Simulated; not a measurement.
# Ti on a Zr site in ZrS2

A defect calculation: Ti on a Zr site in ZrS2, supercell of 72 sites, in the charges +1, 0, -1.

Method: DFT PBE, scalar-relativistic, plane waves, PAW.

5 further runs of the same task are left out: 1 that didn't finish, 4 set aside as unsound or not needed.

## 1. The structure to begin with

The structure is trigonal, space group P-3m1 (No. 164). Conventional cell: a = 3.685 Å, b = 3.685 Å, c = 6.758 Å, α = 90.00°, β = 90.00°, γ = 120.00°. Around Zr (site symmetry -3m) lie 6 S at 2.57 Å. Around S (site symmetry 3m) lie 3 Zr at 2.57 Å.

Structure file:

```cif
data_structure
_symmetry_space_group_name_H-M 'P 1'
_symmetry_Int_Tables_number 1
_cell_length_a 3.6852
_cell_length_b 3.6852
_cell_length_c 6.7579
_cell_angle_alpha 90.000
_cell_angle_beta 90.000
_cell_angle_gamma 120.000
_cell_volume 79.48
loop_
_atom_site_label
_atom_site_type_symbol
_atom_site_fract_x
_atom_site_fract_y
_atom_site_fract_z
_atom_site_occupancy
Zr1 Zr 0.00000 0.00000 0.00000 1
S1 S 0.66667 0.33333 0.78568 1
S2 S 0.33333 0.66667 0.21432 1
```

It goes back to an entry of the Materials Project.

This cell was relaxed beforehand with the same method: volume 26.49 Å³/atom, gap on the mesh 1.14 eV.

The host's static dielectric tensor, from an earlier linear-response run, has a mean of 36.59.

## 2. The perfect supercell

File input.yaml:

```yaml
crystal:
  lattice:
    - [0.0, -12.7659365611, 0.0]
    - [11.055625365, 6.3829682806, 0.0]
    - [0.0, 0.0, 13.5158129786]
  atoms:
    - { symbol: Zr, position: [0.8333333333, 0.1666666667, 0.0] }
    - { symbol: Zr, position: [0.8333333333, 0.1666666667, 0.5] }
    - { symbol: Zr, position: [0.5, 0.0, 0.0] }
    - { symbol: Zr, position: [0.5, 0.0, 0.5] }
    - { symbol: Zr, position: [0.6666666667, 0.3333333333, 0.0] }
    - { symbol: Zr, position: [0.6666666667, 0.3333333333, 0.5] }
    - { symbol: Zr, position: [0.3333333333, 0.1666666667, 0.0] }
    - { symbol: Zr, position: [0.3333333333, 0.1666666667, 0.5] }
    - { symbol: Zr, position: [0.0, 0.0, 0.0] }
    - { symbol: Zr, position: [0.0, 0.0, 0.5] }
    - { symbol: Zr, position: [0.8333333333, 0.6666666667, 0.0] }
    - { symbol: Zr, position: [0.8333333333, 0.6666666667, 0.5] }
    - { symbol: Zr, position: [0.5, 0.5, 0.0] }
    - { symbol: Zr, position: [0.5, 0.5, 0.5] }
    - { symbol: Zr, position: [0.1666666667, 0.3333333333, 0.0] }
    - { symbol: Zr, position: [0.1666666667, 0.3333333333, 0.5] }
    - { symbol: Zr, position: [0.6666666667, 0.8333333333, 0.0] }
    - { symbol: Zr, position: [0.6666666667, 0.8333333333, 0.5] }
    - { symbol: Zr, position: [0.3333333333, 0.6666666667, 0.0] }
    - { symbol: Zr, position: [0.3333333333, 0.6666666667, 0.5] }
    - { symbol: Zr, position: [0.0, 0.5, 0.0] }
    - { symbol: Zr, position: [0.0, 0.5, 0.5] }
    - { symbol: Zr, position: [0.1666666667, 0.8333333333, 0.0] }
    - { symbol: Zr, position: [0.1666666667, 0.8333333333, 0.5] }
    - { symbol: S, position: [0.8333333333, 0.3333333333, 0.3928417774] }
    - { symbol: S, position: [0.8333333333, 0.3333333333, 0.8928417774] }
    - { symbol: S, position: [0.5, 0.1666666667, 0.3928417774] }
    - { symbol: S, position: [0.5, 0.1666666667, 0.8928417774] }
    - { symbol: S, position: [0.6666666667, 0.5, 0.3928417774] }
    - { symbol: S, position: [0.6666666667, 0.5, 0.8928417774] }
    - { symbol: S, position: [0.3333333333, 0.3333333333, 0.3928417774] }
    - { symbol: S, position: [0.3333333333, 0.3333333333, 0.8928417774] }
    - { symbol: S, position: [0.0, 0.1666666667, 0.3928417774] }
    - { symbol: S, position: [0.0, 0.1666666667, 0.8928417774] }
    - { symbol: S, position: [0.8333333333, 0.8333333333, 0.3928417774] }
    - { symbol: S, position: [0.8333333333, 0.8333333333, 0.8928417774] }
    - { symbol: S, position: [0.5, 0.6666666667, 0.3928417774] }
    - { symbol: S, position: [0.5, 0.6666666667, 0.8928417774] }
    - { symbol: S, position: [0.1666666667, 0.5, 0.3928417774] }
    - { symbol: S, position: [0.1666666667, 0.5, 0.8928417774] }
    - { symbol: S, position: [0.6666666667, 0.0, 0.3928417774] }
    - { symbol: S, position: [0.6666666667, 0.0, 0.8928417774] }
    - { symbol: S, position: [0.3333333333, 0.8333333333, 0.3928417774] }
    - { symbol: S, position: [0.3333333333, 0.8333333333, 0.8928417774] }
    - { symbol: S, position: [0.0, 0.6666666667, 0.3928417774] }
    - { symbol: S, position: [0.0, 0.6666666667, 0.8928417774] }
    - { symbol: S, position: [0.1666666667, 1.0, 0.3928417774] }
    - { symbol: S, position: [0.1666666667, 1.0, 0.8928417774] }
    - { symbol: S, position: [0.6666666667, 0.1666666667, 0.1071582225] }
    - { symbol: S, position: [0.6666666667, 0.1666666667, 0.6071582226] }
    - { symbol: S, position: [0.3333333333, 1.0, 0.1071582225] }
    - { symbol: S, position: [0.3333333333, 1.0, 0.6071582226] }
    - { symbol: S, position: [0.5, 0.3333333333, 0.1071582225] }
    - { symbol: S, position: [0.5, 0.3333333333, 0.6071582226] }
    - { symbol: S, position: [0.1666666667, 0.1666666667, 0.1071582225] }
    - { symbol: S, position: [0.1666666667, 0.1666666667, 0.6071582226] }
    - { symbol: S, position: [0.8333333333, 0.0, 0.1071582225] }
    - { symbol: S, position: [0.8333333333, 0.0, 0.6071582226] }
    - { symbol: S, position: [0.6666666667, 0.6666666667, 0.1071582225] }
    - { symbol: S, position: [0.6666666667, 0.6666666667, 0.6071582226] }
    - { symbol: S, position: [0.3333333333, 0.5, 0.1071582225] }
    - { symbol: S, position: [0.3333333333, 0.5, 0.6071582226] }
    - { symbol: S, position: [0.0, 0.3333333333, 0.1071582225] }
    - { symbol: S, position: [0.0, 0.3333333333, 0.6071582226] }
    - { symbol: S, position: [0.5, 0.8333333333, 0.1071582225] }
    - { symbol: S, position: [0.5, 0.8333333333, 0.6071582226] }
    - { symbol: S, position: [0.1666666667, 0.6666666667, 0.1071582225] }
    - { symbol: S, position: [0.1666666667, 0.6666666667, 0.6071582226] }
    - { symbol: S, position: [0.8333333333, 0.5, 0.1071582225] }
    - { symbol: S, position: [0.8333333333, 0.5, 0.6071582226] }
    - { symbol: S, position: [0.0, 0.8333333333, 0.1071582225] }
    - { symbol: S, position: [0.0, 0.8333333333, 0.6071582226] }
basis:
  ecutwfc: 420
  xc_grid: 2
kpoints:
  mp_grid: { grid: [1, 1, 1], shift: [0.0, 0.0, 0.0] }
hamiltonian:
  xc: pbe
scf:
  occupations: { method: gaussian, width: 0.01 }
output:
  forces: true
  stress: true
  eigenvalues: true
```

Command:

```sh
$ dft run input.yaml --threads 4 --pin off --max-ram 8192MiB --backend cpu --events-out ev --progress --plain --runs-dir out
```

The program printed, cut to the lines that bear on the results:

```text
Warning: RAYON_NUM_THREADS=4 ignored (pool sized by the plan → 4); use --threads N
[...]
Pseudopotentials: kind: paw
Pseudopotential: Zr, paw, valence charge 12, recommended cutoff 420 eV (normal), Zr.paw
Pseudopotential: S, paw, valence charge 6, recommended cutoff 420 eV (normal), S.paw
Functional definition: PBE
[...]
Crystal: 72 atoms, lattice volume = 1907.560 Å³
Basis set: ecut = 420 eV, 37245 PW (Γ), exchange–correlation on 180×180×192 points (8 copies of the dense FFT grid, shifted against one another)
Bands: 360, of which v1, the nominal top of the filled ones, is band 288 counted from 1 (287 counted from 0)
Symmetry: 288 space group operations
[...]
Free energy (F): -143822.618706 eV
[...]
E sigma→0 (E₀):  -143822.618706 eV
Fermi energy:    5.583790 eV
[...]
--- Forces (eV/Å), atoms counted from 1 ---
  atom   1  Zr    -0.00000000     0.00000000    -0.00000000
  atom   2  Zr    -0.00000000    -0.00000000    -0.00000000
  atom   3  Zr    -0.00000000     0.00000000    -0.00000000
  atom   4  Zr     0.00000000     0.00000000    -0.00000000
  atom   5  Zr    -0.00000000     0.00000000     0.00000000
  atom   6  Zr     0.00000000     0.00000000    -0.00000000
  atom   7  Zr    -0.00000000    -0.00000000    -0.00000000
  atom   8  Zr     0.00000000    -0.00000000    -0.00000000
[...]
--- Stress (GPa, compression-positive) ---
        0.398034       0.000000       0.000000
        0.000000       0.398034       0.000000
        0.000000       0.000000       0.113886
  P = ⅓ Tr σ = 0.3033 GPa (3.033 kbar)
--- Band table (eV) ---
[...]
```

It took 11 s on 4 threads of Arm Neoverse V2, shared host; peak memory 2.2 GiB.

The supercell's rows, in vectors of the relaxed cell: -2 -4 0; 4 2 0; 0 0 2.

## 3. Setting up the defect

The atom at (0.833, 0.167, 0.000) of the supercell is replaced. The other atoms start on their ideal sites. Its neighbours are 6 S at 2.57 Å.

## 4. Relaxing the defect, charge 0

input.yaml, as its differences from that of step 2:

```diff
@@ -6,3 +6,3 @@
   atoms:
-    - { symbol: Zr, position: [0.8333333333, 0.1666666667, 0.0] }
+    - { symbol: Ti, position: [0.8333333333, 0.1666666667, 0.0], spin: 2.0 }
     - { symbol: Zr, position: [0.8333333333, 0.1666666667, 0.5] }
@@ -78,2 +78,11 @@
     - { symbol: S, position: [0.0, 0.8333333333, 0.6071582226] }
+  host:
+    lattice:
+      - [3.685208455, 0.0, 0.0]
+      - [-1.8426042275, 3.1914841403, 0.0]
+      - [0.0, 0.0, 6.7579064893]
+    atoms:
+      - { symbol: Zr, position: [0.0, 0.0, 0.0] }
+      - { symbol: S, position: [0.6666666667, 0.3333333333, 0.7856835549] }
+      - { symbol: S, position: [0.3333333333, 0.6666666667, 0.2143164451] }
 basis:
@@ -89,3 +98,13 @@
   forces: true
-  stress: true
+  stress: false
   eigenvalues: true
+  populations: true
+  charged_corrections:
+    defect_position: [0.83333333, 0.16666667, 0.0]
+    epsilon: [[53.0164, 0.0, 0.0], [0.0, 53.0164, 0.0], [0.0, 0.0, 3.7275]]
+magnetization:
+  spin_polarized: true
+relax:
+  adjacent_minimum: "off"
+  f_tol: 0.025
+  max_steps: 45
```

Command:

```sh
$ dft run input.yaml --threads 4 --pin off --max-ram 8192MiB --backend cpu --events-out ev --progress --plain --runs-dir out
```

The program printed, cut to the lines that bear on the results:

```text
Warning: RAYON_NUM_THREADS=4 ignored (pool sized by the plan → 4); use --threads N
[...]
Pseudopotentials: kind: paw
Pseudopotential: Ti, paw, valence charge 12, recommended cutoff 420 eV (normal), Ti.paw
Pseudopotential: Zr, paw, valence charge 12, recommended cutoff 420 eV (normal), Zr.paw
Pseudopotential: S, paw, valence charge 6, recommended cutoff 420 eV (normal), S.paw
Functional definition: PBE
[...]
Crystal: 72 atoms, lattice volume = 1907.560 Å³
[...]
WARN: the starting moments were not kept: the SCF closed with an absolute magnetisation of 5.9e-5 μB, where they sum to 2 μB in size (1 site). That is at most 0.1 of that sum. Measured as dr2_m measures the in/out step, that magnetisation stands 8.4e-11 eV from none, at or under the [...]
relax step   2: F+E_penalty+E_count = -142137.20010448 eV  Δ(F+E_penalty+E_count) = -5.735e-2 eV  max|allowed force component| = 6.849e-1 eV/Å  Δτ_max = 0.1883 Å  (7 SCF iters, dr2 threshold 3.18e-5 eV, accepted)
[...]
spin=Collinear: Resta preconditioning applied to the charge; magnetization (m = ρ↑ − ρ↓) channel mixes plain (no charge-response kernel on spin).
SCF iter   2: F=—  HF=-142137.403648 eV  |F-HF|=—  |Δ(HF+E_count)|=   7.83e-3  Δρ=5.22e-4 (↑5.22e-4 ↓5.22e-4)  dr2=1.89e-2  dr2_m=9.09e-11  M=0.000 μB ∫|m|=0.000 μB  β_m=0.61  ethr=2.07e-5  ⟨swp⟩=2.0  Hψ=1132  notcnv=0  defer=134
```

## 5. The log goes on: Ti on a Zr site (a), charge +0, atoms relaxed at the host's cell

The log, continued, cut to the lines that bear on the results:

```text
SCF iter   3: F=—  HF=-142137.418235 eV  |F-HF|=—  |Δ(HF+E_count)|=   1.46e-2  Δρ=1.99e-4 (↑1.99e-4 ↓1.99e-4)  dr2=6.79e-3  dr2_m=1.63e-11  M=0.000 μB ∫|m|=0.000 μB  β_m=0.80  ethr=3.28e-6  ⟨swp⟩=3.0  Hψ=1322  notcnv=0  defer=134
[...]
relax step   3: F+E_penalty+E_count = -142137.42060155 eV  Δ(F+E_penalty+E_count) = -2.205e-1 eV  max|allowed force component| = 8.441e-2 eV/Å  Δτ_max = 0.0849 Å  (8 SCF iters, dr2 threshold 2.93e-5 eV, accepted)
[...]
  atom   1  Ti    -0.00000000     0.00000000     0.00000000
  atom   2  Zr     0.00000000     0.00000000     0.00000000
  atom   3  Zr     0.00290976    -0.00503985    -0.00000000
  atom   4  Zr     0.00033305    -0.00057686     0.00000000
  atom   5  Zr    -0.00290976    -0.00503985     0.00000000
  atom   6  Zr    -0.00033305    -0.00057686    -0.00000000
  atom   7  Zr     0.00000000     0.00000000    -0.00000000
  atom   8  Zr    -0.00000000    -0.00000000    -0.00000000
[...]
--- Band table (eV) ---
```

## 6. The log goes on: Ti on a Zr site (a), charge +0, atoms relaxed at the host's cell

Output, continued, cut to the lines that bear on the results:

```text
[...]
--- Relaxed structure (4 steps of the walk, 4 accepted, 0 SCFs on fresh bases) ---
  F+E_penalty+E_count = -142137.42723666 eV   max|allowed force component| = 1.125e-2 eV/Å
  atoms:
    - { symbol: Ti, position: [0.8333333333333335, 0.16666666666666669, -1.0403243714227377e-17] }
    - { symbol: Zr, position: [0.8333333333333335, 0.16666666666666669, 0.49999999999999994] }
[...]
    - { symbol: S, position: [0.8333333333333335, 0.4994785494527163, 0.10713591714859143] }
    - { symbol: S, position: [0.8333333333333335, 0.4999955828904817, 0.6072446357281832] }
    - { symbol: S, position: [-0.00026084299991468995, 0.8341899427789926, 0.10687526802711371] }
    - { symbol: S, position: [-3.3025781578932545e-6, 0.833335032956021, 0.6072301156019441] }
--- Löwdin populations: 72 sites ---
  site symbol       q [e]    m [muB]
     0     Ti     11.0984     0.0000
```

## 7. The output, continued: Ti on a Zr site (a), charge +0, atoms relaxed at the host's cell

Output, continued, cut to the lines that bear on the results:

```text
     1     Zr     11.1540    -0.0000
     2     Zr     11.1493    -0.0000
     3     Zr     11.1543    -0.0000
     4     Zr     11.1493    -0.0000
     5     Zr     11.1543    -0.0000
     6     Zr     11.1488    -0.0000
     7     Zr     11.1542    -0.0000
     8     Zr     11.1493    -0.0000
     9     Zr     11.1543    -0.0000
    10     Zr     11.1488    -0.0000
    11     Zr     11.1542    -0.0000
    12     Zr     11.1454     0.0000
[...]
    59      S      6.3544    -0.0000
    60      S      6.3610    -0.0000
    61      S      6.3544    -0.0000
    62      S      6.3603    -0.0000
    63      S      6.3539     0.0000
    64      S      6.3535     0.0000
    65      S      6.3548     0.0000
    66      S      6.3610    -0.0000
    67      S      6.3544    -0.0000
    68      S      6.3535     0.0000
    69      S      6.3548     0.0000
    70      S      6.3610    -0.0000
    71      S      6.3544    -0.0000
  spilling = 0.005727 (of n_electrons = 576.000000)
```

It took 2.7 min on 4 threads of Arm Neoverse V2, shared host; peak memory 3.9 GiB.

The steps of the relaxation:

```tsv
step	energy from step 1 (eV/cell)	largest force component (eV/Å)
1	0.0000	0.7133
2	-0.0573	0.6849
3	-0.2778	0.0844
4	-0.2845	0.0112
```

Step 1 is the start.

The largest move, 0.11 Å, is shared by several atoms, S57 among them.

## 8. Charge 0, second spin start

From the relaxed positions the run starts again with a total moment of 2 μB; the lower of the two states is kept.

File input.yaml:

```yaml
crystal:
  lattice:
    - [0.0, -12.7659365611, 0.0]
    - [11.055625365, 6.3829682806, 0.0]
    - [0.0, 0.0, 13.5158129786]
  atoms:
    - { symbol: Ti, position: [0.8333333333, 0.1666666667, 0.0], spin: 2.0 }
    - { symbol: Zr, position: [0.8333333333, 0.1666666667, 0.5] }
    - { symbol: Zr, position: [0.5026479394, 0.0013239697, 0.0] }
    - { symbol: Zr, position: [0.5000116468, 5.8234e-06, 0.5] }
    - { symbol: Zr, position: [0.6679906363, 0.3320093637, 0.0] }
    - { symbol: Zr, position: [0.6666724901, 0.3333275099, 0.5] }
    - { symbol: Zr, position: [0.3333333333, 0.1666666667, 0.0] }
    - { symbol: Zr, position: [0.3333333333, 0.1666666667, 0.5] }
    - { symbol: Zr, position: [-0.0013239697, 0.0013239697, 0.0] }
    - { symbol: Zr, position: [-5.8234e-06, 5.8234e-06, 0.5] }
    - { symbol: Zr, position: [0.8333333333, 0.6666666667, 0.0] }
    - { symbol: Zr, position: [0.8333333333, 0.6666666667, 0.5] }
    - { symbol: Zr, position: [0.5, 0.5, 0.0] }
    - { symbol: Zr, position: [0.5, 0.5, 0.5] }
    - { symbol: Zr, position: [0.1640187273, 0.3320093637, 0.0] }
    - { symbol: Zr, position: [0.1666550198, 0.3333275099, 0.5] }
    - { symbol: Zr, position: [0.6679906363, 0.8359812727, 0.0] }
    - { symbol: Zr, position: [0.6666724901, 0.8333449802, 0.5] }
    - { symbol: Zr, position: [0.3333333333, 0.6666666667, 0.0] }
    - { symbol: Zr, position: [0.3333333333, 0.6666666667, 0.5] }
    - { symbol: Zr, position: [-0.0013239697, 0.4973520606, 0.0] }
    - { symbol: Zr, position: [-5.8234e-06, 0.4999883532, 0.5] }
    - { symbol: Zr, position: [0.1666666667, 0.8333333333, 0.0] }
    - { symbol: Zr, position: [0.1666666667, 0.8333333333, 0.5] }
    - { symbol: S, position: [0.8333333333, 0.3333329809, 0.3927622198] }
    - { symbol: S, position: [0.8333333333, 0.3255808637, 0.8957021695] }
    - { symbol: S, position: [0.5000044171, 0.1666666667, 0.3927553643] }
    - { symbol: S, position: [0.5005214505, 0.1666666667, 0.8928640829] }
    - { symbol: S, position: [0.6666699692, 0.4999983004, 0.3927698844] }
    - { symbol: S, position: [0.6669275097, 0.4991433906, 0.893124732] }
    - { symbol: S, position: [0.3333283311, 0.3333300308, 0.3927698844] }
    - { symbol: S, position: [0.3322158809, 0.3330724903, 0.893124732] }
    - { symbol: S, position: [-3.524e-07, 0.1666666667, 0.3927622198] }
    - { symbol: S, position: [-0.0077524697, 0.1666666667, 0.8957021695] }
    - { symbol: S, position: [0.8333333333, 0.8333377504, 0.3927553643] }
    - { symbol: S, position: [0.8333333333, 0.8338547839, 0.8928640829] }
    - { symbol: S, position: [0.5000016996, 0.6666716689, 0.3927698844] }
    - { symbol: S, position: [0.5008566094, 0.6677841191, 0.893124732] }
    - { symbol: S, position: [0.1666622496, 0.4999955829, 0.3927553643] }
    - { symbol: S, position: [0.1661452161, 0.4994785495, 0.8928640829] }
    - { symbol: S, position: [0.6666670191, 3.524e-07, 0.3927622198] }
    - { symbol: S, position: [0.6744191363, 0.0077524697, 0.8957021695] }
    - { symbol: S, position: [0.3333383355, 0.833335033, 0.3927698844] }
    - { symbol: S, position: [0.3344507858, 0.8341899428, 0.893124732] }
    - { symbol: S, position: [-3.3026e-06, 0.6666616645, 0.3927698844] }
    - { symbol: S, position: [-0.000260843, 0.6655492142, 0.893124732] }
    - { symbol: S, position: [0.166664967, 1.0000033026, 0.3927698844] }
    - { symbol: S, position: [0.1658100572, 1.000260843, 0.893124732] }
    - { symbol: S, position: [0.6744191363, 0.1666666667, 0.1042978305] }
    - { symbol: S, position: [0.6666670191, 0.1666666667, 0.6072377802] }
    - { symbol: S, position: [0.3344507858, 1.000260843, 0.106875268] }
    - { symbol: S, position: [0.3333383355, 1.0000033026, 0.6072301156] }
    - { symbol: S, position: [0.5008566094, 0.3330724903, 0.106875268] }
    - { symbol: S, position: [0.5000016996, 0.3333300308, 0.6072301156] }
    - { symbol: S, position: [0.1661452161, 0.1666666667, 0.1071359171] }
    - { symbol: S, position: [0.1666622496, 0.1666666667, 0.6072446357] }
    - { symbol: S, position: [0.8333333333, 0.0077524697, 0.1042978305] }
    - { symbol: S, position: [0.8333333333, 3.524e-07, 0.6072377802] }
    - { symbol: S, position: [0.6669275097, 0.6677841191, 0.106875268] }
    - { symbol: S, position: [0.6666699692, 0.6666716689, 0.6072301156] }
    - { symbol: S, position: [0.3322158809, 0.4991433906, 0.106875268] }
    - { symbol: S, position: [0.3333283311, 0.4999983004, 0.6072301156] }
    - { symbol: S, position: [-0.0077524697, 0.3255808637, 0.1042978305] }
    - { symbol: S, position: [-3.524e-07, 0.3333329809, 0.6072377802] }
    - { symbol: S, position: [0.5005214505, 0.8338547839, 0.1071359171] }
    - { symbol: S, position: [0.5000044171, 0.8333377504, 0.6072446357] }
    - { symbol: S, position: [0.1658100572, 0.6655492142, 0.106875268] }
    - { symbol: S, position: [0.166664967, 0.6666616645, 0.6072301156] }
    - { symbol: S, position: [0.8333333333, 0.4994785495, 0.1071359171] }
    - { symbol: S, position: [0.8333333333, 0.4999955829, 0.6072446357] }
    - { symbol: S, position: [-0.000260843, 0.8341899428, 0.106875268] }
    - { symbol: S, position: [-3.3026e-06, 0.833335033, 0.6072301156] }
  host:
    lattice:
      - [3.685208455, 0.0, 0.0]
      - [-1.8426042275, 3.1914841403, 0.0]
      - [0.0, 0.0, 6.7579064893]
    atoms:
      - { symbol: Zr, position: [0.0, 0.0, 0.0] }
      - { symbol: S, position: [0.6666666667, 0.3333333333, 0.7856835549] }
      - { symbol: S, position: [0.3333333333, 0.6666666667, 0.2143164451] }
basis:
  ecutwfc: 420
  xc_grid: 2
kpoints:
  mp_grid: { grid: [1, 1, 1], shift: [0.0, 0.0, 0.0] }
hamiltonian:
  xc: pbe
scf:
  occupations: { method: gaussian, width: 0.01 }
output:
  forces: true
  stress: false
  eigenvalues: true
  populations: true
  charged_corrections:
    defect_position: [0.83333333, 0.16666667, 0.0]
    epsilon: [[53.0164, 0.0, 0.0], [0.0, 53.0164, 0.0], [0.0, 0.0, 3.7275]]
magnetization:
  spin_polarized: true
relax:
  adjacent_minimum: "off"
  f_tol: 0.025
  max_steps: 45
```

Command:

```sh
$ dft run input.yaml --threads 4 --pin off --max-ram 8192MiB --backend cpu --events-out ev --progress --plain --runs-dir out
```

The program printed, cut to the lines that bear on the results:

```text
Warning: RAYON_NUM_THREADS=4 ignored (pool sized by the plan → 4); use --threads N
[...]
Pseudopotentials: kind: paw
Pseudopotential: Ti, paw, valence charge 12, recommended cutoff 420 eV (normal), Ti.paw
Pseudopotential: Zr, paw, valence charge 12, recommended cutoff 420 eV (normal), Zr.paw
Pseudopotential: S, paw, valence charge 6, recommended cutoff 420 eV (normal), S.paw
Functional definition: PBE
[...]
Crystal: 72 atoms, lattice volume = 1907.560 Å³
[...]
WARN: the starting moments were not kept: the SCF closed with an absolute magnetisation of 7.6e-5 μB, where they sum to 2 μB in size (1 site). That is at most 0.1 of that sum. Measured as dr2_m measures the in/out step, that magnetisation stands 4.2e-10 eV from none, at or under the [...]
relax step   1: F+E_penalty+E_count = -142137.42723624 eV  Δ(F+E_penalty+E_count) = +0.000e0 eV  max|allowed force component| = 1.120e-2 eV/Å  Δτ_max = 0.0000 Å  (13 SCF iters, dr2 threshold 1.56e-5 eV, accepted)
[...]
Starting moments: Σ|m| = 2 μB on 1 of 72 sites; this step starts from the density that it was given
[...]
spin=Collinear: Resta preconditioning applied to the charge; magnetization (m = ρ↑ − ρ↓) channel mixes plain (no charge-response kernel on spin).
SCF iter   2: F=—  HF=-142137.427237 eV  |F-HF|=—  |Δ(HF+E_count)|=   8.59e-8  Δρ=8.31e-7 (↑7.88e-7 ↓8.31e-7)  dr2=3.02e-7  dr2_m=4.52e-10  M=0.000 μB ∫|m|=0.000 μB  β_m=0.63  ethr=1.38e-10  ⟨swp⟩=2.0  Hψ=990  notcnv=0
```

(Continued in part 2 of 4.)
